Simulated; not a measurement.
# CH₃Ge+ (triplet): correlated methods under varied settings

What do other methods and options give for CH₃Ge+ (triplet) at this geometry, and how long do they take?

Method: the settings change from run to run; program: unnamed code, Gaussian basis.

26 further runs of the same task are left out: 1 for a known fault of the program, 10 that didn't finish, 15 set aside as unsound or not needed.

### Step 1. The geometry

The geometry is a PBE0/def2-TZVP stationary point (not a proven minimum) of the parent state, kept for this charge and spin. No spin-orbit coupling is included. The filled d shell of Ge may be among the frozen orbitals whatever the setting's name suggests; the logs give the count.

5 atoms, charge 1, spin multiplicity 3.

Atoms are counted from 1 here; the program's logs count them from 0.

Bond lengths: Ge1–C2 1.989 Å, C2–H3 1.100 Å, C2–H4 1.093 Å, C2–H5 1.093 Å. Angles: Ge1–C2–H3 104.9°, Ge1–C2–H4 113.6°, Ge1–C2–H5 113.6°, H3–C2–H4 107.2°, H3–C2–H5 107.2°, H4–C2–H5 109.9°.

### Step 2. CCSD on UHF/STO-3G

in.yaml

```yaml
crystal:
  periodic: [false, false, false]
  atoms:
    - {symbol: Ge, position_ang: [0.000048, 0.000000, 0.354437]}
    - {symbol: C, position_ang: [0.010265, 0.000000, -1.634875]}
    - {symbol: H, position_ang: [-1.051269, -0.000009, -1.923563]}
    - {symbol: H, position_ang: [0.462733, 0.894528, -2.069318]}
    - {symbol: H, position_ang: [0.462748, -0.894520, -2.069318]}
basis:
  gaussian: {orbitals: STO-3G}
total_charge: 1
magnetization: {spin_polarized: true, initial_magnetization: 2}
correlation: {method: ccsd, electrons: all}
accuracy: high
scf: {lower_state_search: light}
```

Launch:

```
$ dft run in.yaml --threads 1 --pin off --events-out ev --progress --plain --max-ram 2393MiB
```

What it wrote, shortened:

```text
Functional definition: HF
  name "HF"
  cite "Fock, Z. Phys. 61, 126 (1930) doi:10.1007/BF01340294"
  parent pbe
[...]
366 factors; integrals over basis functions are off by at most 5.0e-9 eV
[...]
mean field -56888.39413787 eV, -2090.6099242283 hartree, gradient 5.1e-8 eV, S^2 2.011068; 7 other end points of the search recorded, 0 dependent functions left out
determinant -56888.39413787 eV, -2090.6099242283 hartree, with singles and doubles -56890.97299854 eV, -2090.7046956098 hartree
determinant -56888.34053591 eV, -2090.6079543924 hartree, with singles and doubles -56890.91699861 eV, -2090.7026376504 hartree
determinant -56888.39413787 eV, -2090.6099242283 hartree, with singles and doubles -56890.97317393 eV, -2090.7047020553 hartree
determinant -56888.34053591 eV, -2090.6079543924 hartree, with singles and doubles -56890.91716140 eV, -2090.7026436328 hartree
reference -56888.39413787 eV, -2090.6099242283 hartree; 21, 19 occupied and 5, 7 virtual orbitals, 366 factors
second order -1.87156288 eV of doubles, -0.00000000 eV of singles
cycle   1  -2.57904054 eV  change   -4.5e-6 eV  update   4.0e-6
[...]
cycle  13  -2.57904347 eV  change   -1.8e-9 eV  update   2.4e-9
Total energy: -56890.97318134 eV, -2090.7047023278 hartree
```

It took 2.3 s on 1 thread of Arm Neoverse V2, shared host.

From the report: ⟨S²⟩ of the determinant 2.011 (pure triplet: 2.00); correlation -2.5790 eV; T1 0.005; largest double amplitude 0.10.

### Step 3. BCCD on UHF/6-31G

in.yaml: that of step 2 with these lines changed.

```diff
@@ -9,7 +9,7 @@
 basis:
-  gaussian: {orbitals: STO-3G}
+  gaussian: {orbitals: 6-31G, fitting: {mean_field: def2-universal-jkfit}}
 total_charge: 1
 magnetization: {spin_polarized: true, initial_magnetization: 2}
-correlation: {method: ccsd, electrons: all}
+correlation: {method: bccd, electrons: outside_noble_gas, diis_vectors: 1}
 accuracy: high
-scf: {lower_state_search: light}
+output: {forces: true}
```

Launched as before.

What it wrote, shortened:

```text
Functional definition: HF
  name "HF"
  cite "Fock, Z. Phys. 61, 126 (1930) doi:10.1007/BF01340294"
  parent pbe
[...]
395 factors; integrals over basis functions are off by at most 4.5e-2 eV
[...]
mean field -57532.67241243 eV, -2114.2867141106 hartree, gradient 4.6e-8 eV, S^2 2.017490; 9 other end points of the search recorded, 0 dependent functions left out
determinant -57532.67241243 eV, -2114.2867141106 hartree, with singles and doubles -57536.28483009 eV, -2114.4194680114 hartree
determinant -57532.62765552 eV, -2114.2850693248 hartree, with singles and doubles -57536.23223786 eV, -2114.4175352823 hartree
determinant -57529.24643763 eV, -2114.1608118590 hartree, with singles and doubles -57532.43904243 eV, -2114.2781379214 hartree
determinant -57532.67241243 eV, -2114.2867141106 hartree, with singles and doubles -57536.29421887 eV, -2114.4198130427 hartree
[...]
reference -57532.67241243 eV, -2114.2867141106 hartree; 6, 4 occupied and 23, 25 virtual orbitals, 395 factors
second order -2.95886530 eV of doubles, -0.00000000 eV of singles
cycle   1  -3.61590055 eV  change    5.9e-3 eV  update   2.1e-3
[...]
cycle  25  -3.61543519 eV  change   6.7e-11 eV  update  6.6e-10
[...]
Total energy: -57536.28784762 eV, -2114.4195789034 hartree
Atom 0 at     0.000048     0.000000     0.354437 Å, force     0.086020     0.000001     1.058486 eV/Å
Atom 1 at     0.010265     0.000000    -1.634875 Å, force    -0.281726    -0.000002    -2.252307 eV/Å
Atom 2 at    -1.051269    -0.000009    -1.923563 Å, force    -0.388670    -0.000003     0.330192 eV/Å
Atom 3 at     0.462733     0.894528    -2.069318 Å, force     0.292185     0.385035     0.431814 eV/Å
Atom 4 at     0.462748    -0.894520    -2.069318 Å, force     0.292192    -0.385030     0.431814 eV/Å
Dipole moment:    -0.024655    -0.000000    -0.158307 e Å
```

Wall time 3.9 s (1 thread of Arm Neoverse V2, shared host).

From the report: ⟨S²⟩ of the determinant 2.017 (pure triplet: 2.00); correlation -3.6154 eV; largest double amplitude 0.07.

### Step 4. BCCD on UHF/cc-pVDZ

in.yaml: that of step 3 with these lines changed.

```diff
@@ -9,7 +9,5 @@
 basis:
-  gaussian: {orbitals: 6-31G, fitting: {mean_field: def2-universal-jkfit}}
+  gaussian: {orbitals: cc-pVDZ}
 total_charge: 1
 magnetization: {spin_polarized: true, initial_magnetization: 2}
-correlation: {method: bccd, electrons: outside_noble_gas, diis_vectors: 1}
-accuracy: high
-output: {forces: true}
+correlation: {method: bccd, electrons: outside_noble_gas}
```

The command is unchanged.

What it wrote, shortened:

```text
Functional definition: HF
  name "HF"
  cite "Fock, Z. Phys. 61, 126 (1930) doi:10.1007/BF01340294"
  parent pbe
[...]
589 factors; integrals over basis functions are off by at most 9.8e-4 eV
[...]
mean field -57541.31876266 eV, -2114.6044616209 hartree, gradient 2.0e-8 eV, S^2 2.023000; 9 other end points of the search recorded, 0 dependent functions left out
determinant -57541.31876266 eV, -2114.6044616209 hartree, with singles and doubles -57546.99049588 eV, -2114.8128939724 hartree
determinant -57541.26838742 eV, -2114.6026103653 hartree, with singles and doubles -57546.93646233 eV, -2114.8109082761 hartree
determinant -57537.88055219 eV, -2114.4781097167 hartree, with singles and doubles -57543.06515087 eV, -2114.6686402040 hartree
determinant -57541.31876266 eV, -2114.6044616209 hartree, with singles and doubles -57546.99064292 eV, -2114.8128993760 hartree
determinant -57541.26838742 eV, -2114.6026103653 hartree, with singles and doubles -57546.93662713 eV, -2114.8109143324 hartree
15 core orbitals not correlated: weight in the atoms' cores, before any rotation towards them, 0.999 or more for the frozen orbitals, at most 0.000 for the correlated occupied ones
reference -57541.31876266 eV, -2114.6044616209 hartree; 6, 4 occupied and 35, 37 virtual orbitals, 589 factors
second order -4.82811572 eV of doubles, -0.00000000 eV of singles
cycle   1  -5.66434924 eV  change    7.5e-3 eV  update   2.6e-3
[...]
cycle   7  -5.66390031 eV  change    1.6e-6 eV  update   7.3e-6
Total energy: -57546.98266297 eV, -2114.8126061181 hartree
```

Wall time 5.5 s (1 thread of Arm Neoverse V2, shared host).

From the report: ⟨S²⟩ of the determinant 2.023 (pure triplet: 2.00); correlation -5.6639 eV; largest double amplitude 0.07.

### Step 5. MP2 on UHF/cc-pVDZ

in.yaml: that of step 4 with these lines changed.

```diff
@@ -12,2 +12,2 @@
 magnetization: {spin_polarized: true, initial_magnetization: 2}
-correlation: {method: bccd, electrons: outside_noble_gas}
+correlation: {method: mp2, electrons: outside_noble_gas}
```

The command is unchanged.

What it wrote, shortened:

```text
Functional definition: HF
  name "HF"
  cite "Fock, Z. Phys. 61, 126 (1930) doi:10.1007/BF01340294"
  parent pbe
[...]
589 factors; integrals over basis functions are off by at most 9.8e-4 eV
[...]
mean field -57541.31876266 eV, -2114.6044616209 hartree, gradient 2.0e-8 eV, S^2 2.023000; 8 other end points of the search recorded, 0 dependent functions left out
15 core orbitals not correlated: weight in the atoms' cores, before any rotation towards them, 0.999 or more for the frozen orbitals, at most 0.000 for the correlated occupied ones
reference -57541.31876266 eV, -2114.6044616209 hartree; 6, 4 occupied and 35, 37 virtual orbitals, 589 factors
second order -4.82811572 eV of doubles, -0.00000000 eV of singles
Total energy: -57546.14687838 eV, -2114.7818916012 hartree
```

Run time: 2.2 s. Hardware: 1 thread of Arm Neoverse V2, shared host.

From the report: ⟨S²⟩ of the determinant 2.023 (pure triplet: 2.00).

### Step 6. BCCD(T) on ROHF/cc-pVDZ

in.yaml: that of step 5 with these lines changed.

```diff
@@ -9,5 +9,7 @@
 basis:
-  gaussian: {orbitals: cc-pVDZ}
+  gaussian: {orbitals: cc-pVDZ, fitting: {mean_field: def2-universal-jkfit}}
 total_charge: 1
-magnetization: {spin_polarized: true, initial_magnetization: 2}
-correlation: {method: mp2, electrons: outside_noble_gas}
+magnetization: {spin_polarized: false, initial_magnetization: 2}
+correlation: {method: bccd_t, electrons: outside_noble_gas}
+accuracy: high
+scf: {lower_state_search: full}
```

The command is unchanged.

What it wrote, shortened:

```text
Functional definition: HF
  name "HF"
  cite "Fock, Z. Phys. 61, 126 (1930) doi:10.1007/BF01340294"
  parent pbe
[...]
395 factors; integrals over basis functions are off by at most 2.5e-1 eV
[...]
mean field -57541.13255288 eV, -2114.5976185380 hartree, gradient 1.7e-8 eV, S^2 2.000000; 13 other end points of the search recorded, 0 dependent functions left out
[...]
determinant -57541.13255288 eV, -2114.5976185380 hartree, with singles and doubles -57546.96922617 eV, -2114.8121123252 hartree
determinant -57541.08114317 eV, -2114.5957292657 hartree, with singles and doubles -57546.91518510 eV, -2114.8101263522 hartree
determinant -57541.13255288 eV, -2114.5976185380 hartree, with singles and doubles -57546.96936393 eV, -2114.8121173877 hartree
determinant -57541.08114317 eV, -2114.5957292657 hartree, with singles and doubles -57546.91532562 eV, -2114.8101315163 hartree
15 core orbitals not correlated: weight in the atoms' cores, before any rotation towards them, 1.000 or more for the frozen orbitals, at most 0.000 for the correlated occupied ones
reference -57541.13255288 eV, -2114.5976185380 hartree; 6, 4 occupied and 35, 37 virtual orbitals, 395 factors
second order -4.95304815 eV of doubles, -0.09034738 eV of singles
cycle   1  -5.83888262 eV  change   -2.1e-3 eV  update   4.4e-3
[...]
cycle  21  -5.83790605 eV  change   1.6e-10 eV  update  5.7e-10
perturbative correction -0.16292232 eV, -0.0059872847 hartree
Total energy: -57547.13338125 eV, -2114.8181449129 hartree
```

It took 7 s on 1 thread of Arm Neoverse V2, shared host.

From the report: correlation -6.0008 eV; largest double amplitude 0.07.

### Step 7. MP2 on ROHF/STO-3G

in.yaml: that of step 6 with these lines changed.

```diff
@@ -9,7 +9,5 @@
 basis:
-  gaussian: {orbitals: cc-pVDZ, fitting: {mean_field: def2-universal-jkfit}}
+  gaussian: {orbitals: STO-3G}
 total_charge: 1
 magnetization: {spin_polarized: false, initial_magnetization: 2}
-correlation: {method: bccd_t, electrons: outside_noble_gas}
-accuracy: high
-scf: {lower_state_search: full}
+correlation: {method: mp2, electrons: outside_noble_gas}
```

Launched as before.

What it wrote, shortened:

```text
Functional definition: HF
  name "HF"
  cite "Fock, Z. Phys. 61, 126 (1930) doi:10.1007/BF01340294"
  parent pbe
[...]
281 factors; integrals over basis functions are off by at most 2.3e-5 eV
[...]
mean field -56888.33076104 eV, -2090.6075951728 hartree, gradient 2.4e-6 eV, S^2 2.000000; 6 other end points of the search recorded, 0 dependent functions left out
[...]
15 core orbitals not correlated, not the lowest: weight in the atoms' cores, before any rotation towards them, 0.982 or more for the frozen orbitals, at most 0.012 for the correlated occupied ones
reference -56888.33076104 eV, -2090.6075951728 hartree; 6, 4 occupied and 5, 7 virtual orbitals, 281 factors
second order -1.85222532 eV of doubles, -0.02413556 eV of singles
Total energy: -56890.20712193 eV, -2090.6765501634 hartree
```

Wall time 0.45 s (1 thread of Arm Neoverse V2, shared host).

### Step 8. BCCD/6-31G

in.yaml: that of step 7 with these lines changed.

```diff
@@ -9,5 +9,7 @@
 basis:
-  gaussian: {orbitals: STO-3G}
+  gaussian: {orbitals: 6-31G}
 total_charge: 1
-magnetization: {spin_polarized: false, initial_magnetization: 2}
-correlation: {method: mp2, electrons: outside_noble_gas}
+magnetization: {spin_polarized: true, initial_magnetization: 2}
+hamiltonian: {xc: {name: B3LYP}}
+correlation: {method: bccd, electrons: outside_noble_gas}
+output: {forces: true}
```

Same command.

What it wrote, shortened:

```text
Functional definition: B3LYP
  name "B3LYP"
  cite "Stephens, Devlin, Chabalowski & Frisch, J. Phys. Chem. 98, 11623 (1994) doi:10.1021/j100096a001"
  cite "Becke, Phys. Rev. A 38, 3098 (1988) doi:10.1103/PhysRevA.38.3098"
  cite "Lee, Yang & Parr, Phys. Rev. B 37, 785 (1988) doi:10.1103/PhysRevB.37.785"
  cite "Vosko, Wilk & Nusair, Can. J. Phys. 58, 1200 (1980) doi:10.1139/p80-159"
[...]
473 factors; integrals over basis functions are off by at most 4.9e-4 eV
[...]
mean field -57584.90063637 eV, -2116.2060659390 hartree, gradient 2.2e-8 eV, S^2 2.002721; 5 other end points of the search recorded, 0 dependent functions left out
15 core orbitals not correlated: weight in the atoms' cores, before any rotation towards them, 0.998 or more for the frozen orbitals, at most 0.001 for the correlated occupied ones
reference -57532.33621537 eV, -2114.2743590968 hartree; 6, 4 occupied and 23, 25 virtual orbitals, 473 factors
second order -3.09356603 eV of doubles, -0.17149660 eV of singles
cycle   1  -3.62956410 eV  change   -3.7e-1 eV  update   6.1e-2
[...]
cycle  18  -3.84592988 eV  change  -6.7e-10 eV  update   1.9e-8
[...]
Total energy: -57536.18214525 eV, -2114.4156944131 hartree
Atom 0 at     0.000048     0.000000     0.354437 Å, force     0.085699     0.000001     1.089939 eV/Å
Atom 1 at     0.010265     0.000000    -1.634875 Å, force    -0.282129    -0.000003    -2.284975 eV/Å
Atom 2 at    -1.051269    -0.000009    -1.923563 Å, force    -0.389121    -0.000003     0.331015 eV/Å
Atom 3 at     0.462733     0.894528    -2.069318 Å, force     0.292772     0.386105     0.432010 eV/Å
Atom 4 at     0.462748    -0.894520    -2.069318 Å, force     0.292779    -0.386100     0.432010 eV/Å
Dipole moment:    -0.024619    -0.000000    -0.158011 e Å
```

It took 11 s on 1 thread of Arm Neoverse V2, shared host.

From the report: ⟨S²⟩ of the determinant 2.003 (pure triplet: 2.00); correlation -3.8459 eV; largest double amplitude 0.07.

### Step 9. BCCD on UHF/def2-mTZVP

in.yaml: that of step 8 with these lines changed.

```diff
@@ -9,7 +9,7 @@
 basis:
-  gaussian: {orbitals: 6-31G}
+  gaussian: {orbitals: def2-mTZVP}
 total_charge: 1
 magnetization: {spin_polarized: true, initial_magnetization: 2}
-hamiltonian: {xc: {name: B3LYP}}
-correlation: {method: bccd, electrons: outside_noble_gas}
+correlation: {method: bccd, electrons: outside_noble_gas, diis_vectors: 1}
+accuracy: high
 output: {forces: true}
```

The command is unchanged.

What it wrote, shortened:

```text
Functional definition: HF
  name "HF"
  cite "Fock, Z. Phys. 61, 126 (1930) doi:10.1007/BF01340294"
  parent pbe
[...]
1194 factors; integrals over basis functions are off by at most 4.4e-9 eV
[...]
mean field -57542.28211336 eV, -2114.6398641063 hartree, gradient 3.3e-8 eV, S^2 2.023041; 8 other end points of the search recorded, 0 dependent functions left out
determinant -57542.28211336 eV, -2114.6398641063 hartree, with singles and doubles -57547.65547713 eV, -2114.8373315828 hartree
determinant -57542.23594250 eV, -2114.6381673584 hartree, with singles and doubles -57547.60512763 eV, -2114.8354812728 hartree
determinant -57538.87524859 eV, -2114.5146641353 hartree, with singles and doubles -57543.74486901 eV, -2114.6936193848 hartree
determinant -57542.28211336 eV, -2114.6398641063 hartree, with singles and doubles -57547.65228511 eV, -2114.8372142780 hartree
[...]
reference -57542.28211336 eV, -2114.6398641063 hartree; 6, 4 occupied and 43, 45 virtual orbitals, 1194 factors
second order -4.59118140 eV of doubles, -0.00000000 eV of singles
cycle   1  -5.35957679 eV  change    1.1e-2 eV  update   3.7e-3
[...]
cycle  29  -5.35805641 eV  change  -1.6e-10 eV  update  7.8e-10
[...]
Total energy: -57547.64016977 eV, -2114.8367690476 hartree
Atom 0 at     0.000048     0.000000     0.354437 Å, force     0.052034     0.000000     0.803983 eV/Å
Atom 1 at     0.010265     0.000000    -1.634875 Å, force    -0.306947    -0.000003    -2.629024 eV/Å
Atom 2 at    -1.051269    -0.000009    -1.923563 Å, force    -0.095212    -0.000001     0.553949 eV/Å
Atom 3 at     0.462733     0.894528    -2.069318 Å, force     0.175061     0.167600     0.635546 eV/Å
Atom 4 at     0.462748    -0.894520    -2.069318 Å, force     0.175064    -0.167597     0.635546 eV/Å
Dipole moment:    -0.019033    -0.000000    -0.244876 e Å
```

Run time: 22 s. Hardware: 1 thread of Arm Neoverse V2, shared host; peak memory 0.49 GiB.

From the report: ⟨S²⟩ of the determinant 2.023 (pure triplet: 2.00); correlation -5.3581 eV; largest double amplitude 0.06.

### Step 10. BCCD(T) on UHF/def2-mTZVP

in.yaml: that of step 9 with these lines changed.

```diff
@@ -9,7 +9,6 @@
 basis:
-  gaussian: {orbitals: def2-mTZVP}
+  gaussian: {orbitals: def2-mTZVP, fitting: {mean_field: def2-universal-jkfit}}
 total_charge: 1
 magnetization: {spin_polarized: true, initial_magnetization: 2}
-correlation: {method: bccd, electrons: outside_noble_gas, diis_vectors: 1}
-accuracy: high
+correlation: {method: bccd_t, electrons: outside_noble_gas}
 output: {forces: true}
```

Same command.

What it wrote, shortened:

```text
Functional definition: HF
  name "HF"
  cite "Fock, Z. Phys. 61, 126 (1930) doi:10.1007/BF01340294"
  parent pbe
[...]
395 factors; integrals over basis functions are off by at most 3.6e-1 eV
[...]
mean field -57542.28171822 eV, -2114.6398495853 hartree, gradient 1.2e-6 eV, S^2 2.023039; 8 other end points of the search recorded, 0 dependent functions left out
determinant -57542.28171822 eV, -2114.6398495853 hartree, with singles and doubles -57547.65198099 eV, -2114.8372031019 hartree
determinant -57542.23557913 eV, -2114.6381540051 hartree, with singles and doubles -57547.60167220 eV, -2114.8353542879 hartree
determinant -57538.87486811 eV, -2114.5146501528 hartree, with singles and doubles -57543.74174678 eV, -2114.6935046451 hartree
determinant -57542.28171822 eV, -2114.6398495853 hartree, with singles and doubles -57547.64994116 eV, -2114.8371281397 hartree
[...]
reference -57542.28171822 eV, -2114.6398495853 hartree; 6, 4 occupied and 43, 45 virtual orbitals, 395 factors
second order -4.58575056 eV of doubles, -0.00000000 eV of singles
cycle   1  -5.35761297 eV  change    1.1e-2 eV  update   3.7e-3
[...]
cycle  15  -5.35607004 eV  change    1.0e-8 eV  update   2.1e-8
perturbative correction -0.17473262 eV, -0.0064213054 hartree
[...]
the multipliers restart with 30 DIIS vectors
Total energy: -57547.81252088 eV, -2114.8431028342 hartree
Atom 0 at     0.000048     0.000000     0.354437 Å, force     0.046515     0.000000     0.762025 eV/Å
Atom 1 at     0.010265     0.000000    -1.634875 Å, force    -0.271780    -0.000002    -2.499169 eV/Å
Atom 2 at    -1.051269    -0.000009    -1.923563 Å, force    -0.164790    -0.000001     0.533406 eV/Å
Atom 3 at     0.462733     0.894528    -2.069318 Å, force     0.195026     0.220236     0.601869 eV/Å
Atom 4 at     0.462748    -0.894520    -2.069318 Å, force     0.195030    -0.220233     0.601869 eV/Å
Dipole moment:    -0.019220    -0.000000    -0.246282 e Å
```

Run time: 34 s. Hardware: 1 thread of Arm Neoverse V2, shared host; peak memory 0.31 GiB.

From the report: ⟨S²⟩ of the determinant 2.023 (pure triplet: 2.00); correlation -5.5308 eV; largest double amplitude 0.06.

### Step 11. All runs side by side

Where basis and cores are those of an earlier UCCSDT(Q)/cc-pVDZ run (-57547.1755 eV), and the state is the same kind, the miss against it is given.

```
                         level         correlated  functions  energy (eV)  from UCCSDT(Q) (meV)    time
            CCSD on UHF/STO-3G                all         26  -56890.9732                         2.3 s
             BCCD on UHF/6-31G  outside noble gas         44  -57536.2878                         3.9 s
           BCCD on UHF/cc-pVDZ  outside noble gas         56  -57546.9827                 192.9   5.5 s
            MP2 on UHF/cc-pVDZ  outside noble gas         56  -57546.1469                1028.6   2.2 s
       BCCD(T) on ROHF/cc-pVDZ  outside noble gas         56  -57547.1334                  42.1     7 s
            MP2 on ROHF/STO-3G  outside noble gas         26  -56890.2071                        0.45 s
BCCD/6-31G (on B3LYP orbitals)  outside noble gas         44  -57536.1821                          11 s
        BCCD on UHF/def2-mTZVP  outside noble gas         64  -57547.6402                          22 s
     BCCD(T) on UHF/def2-mTZVP  outside noble gas         64  -57547.8125                          34 s
```

### Step 12. Summary of results

```
quantity                            value
    runs                                9
quickest       MP2 on ROHF/STO-3G, 0.45 s
 slowest  BCCD(T) on UHF/def2-mTZVP, 34 s
```

**Reading.** Total energies in different bases, with other cores or another treatment of relativity can't be set against each other. BCCD(T) on UHF/def2-mTZVP took 75 times as long as MP2 on ROHF/STO-3G; the jobs differ in more than the method. Among the correlated runs with a miss given, it spans +42 to +1029 meV.
